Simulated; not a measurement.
# CH6GeSe: single points with varied inputs

Aim: run CH6GeSe under a spread of inputs, and see what each costs and gives.

Program: an electronic-structure code, Gaussian basis. Level of theory: the settings change from run to run. These are calculated values, not measurements.

## (1) The geometry

The structure was relaxed beforehand with PBE0-D4 in a triple-zeta def2 set.

SMILES `C[Se][GeH3]`, 9 atoms, charge 0, spin multiplicity 1.

Atoms are counted from 1 here; the program's logs count them from 0.

Bond lengths: C1–Se2 1.956 Å, C1–H4 1.088 Å, C1–H5 1.089 Å, C1–H6 1.088 Å, Se2–Ge3 2.344 Å, Ge3–H7 1.534 Å, Ge3–H8 1.539 Å, Ge3–H9 1.539 Å. Angles: Se2–C1–H4 110.5°, Se2–C1–H5 106.3°, Se2–C1–H6 110.5°, H4–C1–H5 109.4°, H4–C1–H6 110.6°, H5–C1–H6 109.4°, C1–Se2–Ge3 96.7°, Se2–Ge3–H7 106.7°, Se2–Ge3–H8 110.1°, Se2–Ge3–H9 110.1°, H7–Ge3–H8 110.5°, H7–Ge3–H9 110.5°, H8–Ge3–H9 108.9°.

## (2) BHLYP/cc-pVDZ

This run has D3(BJ) dispersion.

File in.yaml:

```yaml
crystal:
  periodic: [false, false, false]
  atoms:
    - {symbol: C, position_ang: [-0.817874, 1.064082, -0.912070]}
    - {symbol: Se, position_ang: [1.065711, 0.539330, -0.853234]}
    - {symbol: Ge, position_ang: [0.854568, -1.039395, 0.866999]}
    - {symbol: H, position_ang: [-1.442545, 0.211006, -1.170371]}
    - {symbol: H, position_ang: [-0.900581, 1.822065, -1.689389]}
    - {symbol: H, position_ang: [-1.124474, 1.489000, 0.041929]}
    - {symbol: H, position_ang: [2.253633, -1.620141, 1.107820]}
    - {symbol: H, position_ang: [-0.125084, -2.149855, 0.447446]}
    - {symbol: H, position_ang: [0.325046, -0.362391, 2.143770]}
basis:
  gaussian: {orbitals: cc-pVDZ}
hamiltonian: {xc: {name: BHLYP}, dispersion: d3bj}
output: {forces: true}
```

Launch:

```console
$ dft run in.yaml --threads 4 --pin off --events-out ev --progress --plain --max-ram 10444MiB
```

Standard output, cut to the lines that bear on the results:

```text
Functional definition: BHLYP
  name "BHLYP"
  cite "Becke, J. Chem. Phys. 98, 1372 (1993) doi:10.1063/1.464304"
  cite "Becke, Phys. Rev. A 38, 3098 (1988) doi:10.1103/PhysRevA.38.3098"
  cite "Lee, Yang & Parr, Phys. Rev. B 37, 785 (1988) doi:10.1103/PhysRevB.37.785"
[...]
1041 factors; integrals over basis functions are off by at most 8.9e-4 eV
[...]
mean field -122999.73455946 eV, -4520.1568728456 hartree, gradient 1.8e-5 eV, S^2 0.000000; 0 other end points of the search recorded, 0 dependent functions left out
[...]
reference -122999.73473704 eV, -4520.1568793714 hartree; 39, 39 occupied and 59, 59 virtual orbitals, 1041 factors
Total energy: -123000.03586670 eV, -4520.1679456825 hartree
Atom 0 at    -0.817874     1.064082    -0.912070 Å, force    -0.003255     0.019431    -0.019505 eV/Å
Atom 1 at     1.065711     0.539330    -0.853234 Å, force     0.087781     0.043213    -0.068751 eV/Å
Atom 2 at     0.854568    -1.039395     0.866999 Å, force    -0.017445    -0.121400     0.132601 eV/Å
Atom 3 at    -1.442545     0.211006    -1.170371 Å, force    -0.041341    -0.044985    -0.009475 eV/Å
Atom 4 at    -0.900581     1.822065    -1.689389 Å, force    -0.016497     0.036918    -0.034646 eV/Å
Atom 5 at    -1.124474     1.489000     0.041929 Å, force    -0.024915     0.020585     0.052712 eV/Å
Atom 6 at     2.253633    -1.620141     1.107820 Å, force    -0.065004     0.023419    -0.007315 eV/Å
Atom 7 at    -0.125084    -2.149855     0.447446 Å, force     0.052436     0.059152     0.022526 eV/Å
Atom 8 at     0.325046    -0.362391     2.143770 Å, force     0.028239    -0.036331    -0.068147 eV/Å
Dipole moment:    -0.262586    -0.028341     0.098823 e Å
```

It took 1.1 s on 4 threads of Intel Xeon 6975P-C, shared host.

Largest force 0.181 eV/Å, dipole 1.35 D.

## (3) B2GP-PLYP/def2-mTZVPP

Set apart from the defaults: atoms shaken by 0.03 Å.

File in.yaml:

```yaml
crystal:
  periodic: [false, false, false]
  atoms:
    - {symbol: C, position_ang: [-0.857983, 1.109933, -0.871045]}
    - {symbol: Se, position_ang: [1.094504, 0.552738, -0.841568]}
    - {symbol: Ge, position_ang: [0.861841, -1.058734, 0.925573]}
    - {symbol: H, position_ang: [-1.474655, 0.234646, -1.154377]}
    - {symbol: H, position_ang: [-0.851327, 1.789790, -1.723052]}
    - {symbol: H, position_ang: [-1.123059, 1.472394, 0.033388]}
    - {symbol: H, position_ang: [2.226223, -1.609418, 1.103286]}
    - {symbol: H, position_ang: [-0.101708, -2.134120, 0.382620]}
    - {symbol: H, position_ang: [0.340476, -0.406544, 2.182173]}
basis:
  gaussian: {orbitals: def2-mTZVPP}
hamiltonian: {xc: {name: B2GP-PLYP}}
output: {forces: true}
```

Same command.

Standard output, cut to the lines that bear on the results:

```text
Functional definition: B2GP-PLYP
  name "B2GP-PLYP"
  cite "Karton, Tarnopolsky, Lamère, Schatz & Martin, J. Phys. Chem. A 112, 12868 (2008) doi:10.1021/jp801805p"
  cite "Becke, Phys. Rev. A 38, 3098 (1988) doi:10.1103/PhysRevA.38.3098"
  cite "Lee, Yang & Parr, Phys. Rev. B 37, 785 (1988) doi:10.1103/PhysRevB.37.785"
[...]
1136 factors; integrals over basis functions are off by at most 1.2e-3 eV
[...]
mean field -122965.83999412 eV, -4518.9112705439 hartree, gradient 2.8e-6 eV, S^2 0.000000; 0 other end points of the search recorded, 0 dependent functions left out
19 core orbitals not correlated: weight in the atoms' cores, before any rotation towards them, 1.000 or more for the frozen orbitals, at most 0.000 for the correlated occupied ones
reference -122965.84011167 eV, -4518.9112748638 hartree; 20, 20 occupied and 82, 82 virtual orbitals, 1136 factors
second order -18.92161849 eV of doubles, -0.00000000 eV of singles
[...]
Total energy: -122972.65189433 eV, -4519.1616032593 hartree
Atom 0 at    -0.857983     1.109933    -0.871045 Å, force     1.421102    -2.372566    -3.630139 eV/Å
Atom 1 at     1.094504     0.552738    -0.841568 Å, force    -0.714237    -0.158564     0.583207 eV/Å
Atom 2 at     0.861841    -1.058734     0.925573 Å, force    -0.590213     0.294911    -1.127212 eV/Å
Atom 3 at    -1.474655     0.234646    -1.154377 Å, force     0.413268     0.535875     0.288997 eV/Å
Atom 4 at    -0.851327     1.789790    -1.723052 Å, force    -0.370512     0.266671     0.549786 eV/Å
Atom 5 at    -1.123059     1.472394     0.033388 Å, force    -0.855843     1.528663     2.602810 eV/Å
Atom 6 at     2.226223    -1.609418     1.103286 Å, force     0.686046    -0.342582     0.209121 eV/Å
Atom 7 at    -0.101708    -2.134120     0.382620 Å, force     0.142491     0.174693     0.305321 eV/Å
Atom 8 at     0.340476    -0.406544     2.182173 Å, force    -0.132103     0.072898     0.218110 eV/Å
Dipole moment:    -0.296712    -0.093717     0.196480 e Å
```

It took 2.5 s on 4 threads of Intel Xeon 6975P-C, shared host.

Largest force 4.564 eV/Å, dipole 1.77 D.

## (4) BLYP/STO-3G

Set apart from the defaults: charge +1, multiplicity 2, restricted open-shell orbitals, the search for lower states set to off.

File in.yaml:

```yaml
crystal:
  periodic: [false, false, false]
  atoms:
    - {symbol: C, position_ang: [-0.817874, 1.064082, -0.912070]}
    - {symbol: Se, position_ang: [1.065711, 0.539330, -0.853234]}
    - {symbol: Ge, position_ang: [0.854568, -1.039395, 0.866999]}
    - {symbol: H, position_ang: [-1.442545, 0.211006, -1.170371]}
    - {symbol: H, position_ang: [-0.900581, 1.822065, -1.689389]}
    - {symbol: H, position_ang: [-1.124474, 1.489000, 0.041929]}
    - {symbol: H, position_ang: [2.253633, -1.620141, 1.107820]}
    - {symbol: H, position_ang: [-0.125084, -2.149855, 0.447446]}
    - {symbol: H, position_ang: [0.325046, -0.362391, 2.143770]}
basis:
  gaussian: {orbitals: STO-3G}
total_charge: 1
magnetization: {spin_polarized: false, initial_magnetization: 1}
hamiltonian: {xc: {name: BLYP}}
scf: {lower_state_search: off}
output: {forces: true}
```

Same command.

Standard output, cut to the lines that bear on the results:

```text
Functional definition: BLYP
  name "BLYP"
  cite "Becke, Phys. Rev. A 38, 3098 (1988) doi:10.1103/PhysRevA.38.3098"
  cite "Lee, Yang & Parr, Phys. Rev. B 37, 785 (1988) doi:10.1103/PhysRevB.37.785"
[...]
512 factors; integrals over basis functions are off by at most 4.2e-5 eV
[...]
mean field -121599.99237936 eV, -4468.7172965062 hartree, gradient 9.7e-7 eV, S^2 0.750000; 0 other end points of the search recorded, 0 dependent functions left out
[...]
reference -121599.99264789 eV, -4468.7173063744 hartree; 39, 38 occupied and 8, 9 virtual orbitals, 512 factors
Total energy: -121599.99264789 eV, -4468.7173063744 hartree
Atom 0 at    -0.817874     1.064082    -0.912070 Å, force     0.279997     0.331341    -0.422603 eV/Å
Atom 1 at     1.065711     0.539330    -0.853234 Å, force     0.377106    -0.336740     0.256518 eV/Å
Atom 2 at     0.854568    -1.039395     0.866999 Å, force     0.131991    -1.592073     1.642462 eV/Å
Atom 3 at    -1.442545     0.211006    -1.170371 Å, force    -0.487391    -0.745176    -0.152017 eV/Å
Atom 4 at    -0.900581     1.822065    -1.689389 Å, force    -0.178644     0.551549    -0.534805 eV/Å
Atom 5 at    -1.124474     1.489000     0.041929 Å, force    -0.230695     0.284975     0.825513 eV/Å
Atom 6 at     2.253633    -1.620141     1.107820 Å, force    -1.568688     0.747884    -0.371174 eV/Å
Atom 7 at    -0.125084    -2.149855     0.447446 Å, force     1.117507     1.489607     0.431924 eV/Å
Atom 8 at     0.325046    -0.362391     2.143770 Å, force     0.558817    -0.731367    -1.675817 eV/Å
Dipole moment:    -0.330061     0.053965     0.029958 e Å
Checks for a lower state left out: stability, starts, cluster_reference, orbital_swaps, neighbouring_geometries, increment
```

Run time: 0.55 s. Hardware: 4 threads of Intel Xeon 6975P-C, shared host.

Largest force 2.291 eV/Å.

## (5) wB97/def2-TZVPD

Changes to in.yaml since step 4:

```diff
@@ -13,7 +13,3 @@
 basis:
-  gaussian: {orbitals: STO-3G}
-total_charge: 1
-magnetization: {spin_polarized: false, initial_magnetization: 1}
-hamiltonian: {xc: {name: BLYP}}
-scf: {lower_state_search: off}
-output: {forces: true}
+  gaussian: {orbitals: def2-TZVPD}
+hamiltonian: {xc: {name: wB97}}
```

Same command.

Standard output, cut to the lines that bear on the results:

```text
Functional definition: wB97
  name "wB97"
  cite "Chai & Head-Gordon, J. Chem. Phys. 128, 084106 (2008) doi:10.1063/1.2834918"
  cite "Becke, J. Chem. Phys. 107, 8554 (1997) doi:10.1063/1.475007"
[...]
  # The coefficients of nought are those of the uniform gas.
[...]
      + integral(e_c_pw_opposite_spin*poly(b97_u_opposite, 1, cos1, cos2, cos3, cos4))
1276 factors; their error is unknown
539 factors; integrals over basis functions are off by at most 3.3e-5 eV
[...]
mean field -123011.61817367 eV, -4520.5935876128 hartree, gradient 7.1e-6 eV, S^2 0.000000; 0 other end points of the search recorded, 0 dependent functions left out
reference -123011.61816108 eV, -4520.5935871500 hartree; 39, 39 occupied and 163, 163 virtual orbitals, 1276 factors
Total energy: -123011.61816108 eV, -4520.5935871500 hartree
```

Run time: 3 s. Hardware: 4 threads of Intel Xeon 6975P-C, shared host; peak memory 0.51 GiB.

## (6) rPW86-PBE/def2-TZVP

This run has coordinates scaled by 0.92, a grid of angular degree 11, high accuracy.

File in.yaml:

```yaml
crystal:
  periodic: [false, false, false]
  atoms:
    - {symbol: C, position_ang: [-0.752444, 0.978956, -0.839105]}
    - {symbol: Se, position_ang: [0.980454, 0.496184, -0.784975]}
    - {symbol: Ge, position_ang: [0.786202, -0.956244, 0.797639]}
    - {symbol: H, position_ang: [-1.327142, 0.194126, -1.076741]}
    - {symbol: H, position_ang: [-0.828534, 1.676300, -1.554237]}
    - {symbol: H, position_ang: [-1.034516, 1.369880, 0.038574]}
    - {symbol: H, position_ang: [2.073342, -1.490530, 1.019194]}
    - {symbol: H, position_ang: [-0.115077, -1.977867, 0.411650]}
    - {symbol: H, position_ang: [0.299042, -0.333400, 1.972269]}
basis:
  gaussian: {orbitals: def2-TZVP, final_grid: {core_spheres: 5, valence_spheres: 4, degree: 11}}
hamiltonian: {xc: {name: rPW86-PBE}}
accuracy: high
output: {forces: true}
```

The command is unchanged.

Standard output, cut to the lines that bear on the results:

```text
Functional definition: rPW86-PBE
  name "rPW86-PBE"
  cite "Murray, Lee & Langreth, J. Chem. Theory Comput. 5, 2754 (2009) doi:10.1021/ct900365q"
  cite "Perdew, Burke & Ernzerhof, Phys. Rev. Lett. 77, 3865 (1996) doi:10.1103/PhysRevLett.77.3865"
  parent pbe
[...]
2840 factors; integrals over basis functions are off by at most 4.6e-9 eV
[...]
mean field -123049.37725152 eV, -4521.9812081297 hartree, gradient 3.4e-8 eV, S^2 0.000000; 0 other end points of the search recorded, 0 dependent functions left out
[...]
reference -123049.37727429 eV, -4521.9812089667 hartree; 39, 39 occupied and 124, 124 virtual orbitals, 2840 factors
Total energy: -123049.37727429 eV, -4521.9812089667 hartree
Atom 0 at    -0.752444     0.978956    -0.839105 Å, force     0.194400    -0.252660     0.214420 eV/Å
Atom 1 at     0.980454     0.496184    -0.784975 Å, force     4.573056     1.459306    -2.738308 eV/Å
Atom 2 at     0.786202    -0.956244     0.797639 Å, force     0.100725    -0.668669     0.678786 eV/Å
Atom 3 at    -1.327142     0.194126    -1.076741 Å, force    -2.610687    -2.968420    -1.104939 eV/Å
Atom 4 at    -0.828534     1.676300    -1.554237 Å, force    -0.599170     2.778657    -2.771826 eV/Å
Atom 5 at    -1.034516     1.369880     0.038574 Å, force    -1.426714     1.789144     3.407759 eV/Å
Atom 6 at     2.073342    -1.490530     1.019194 Å, force     2.706834    -1.224114     0.572318 eV/Å
Atom 7 at    -0.115077    -1.977867     0.411650 Å, force    -1.897088    -2.153305    -0.739287 eV/Å
Atom 8 at     0.299042    -0.333400     1.972269 Å, force    -1.041357     1.240061     2.481078 eV/Å
Dipole moment:    -0.280515     0.023455     0.048899 e Å
```

Wall time 3 s (4 threads of Intel Xeon 6975P-C, shared host); peak memory 0.56 GiB.

Largest force 5.526 eV/Å, dipole 1.37 D.

[end of part 1 of 2]
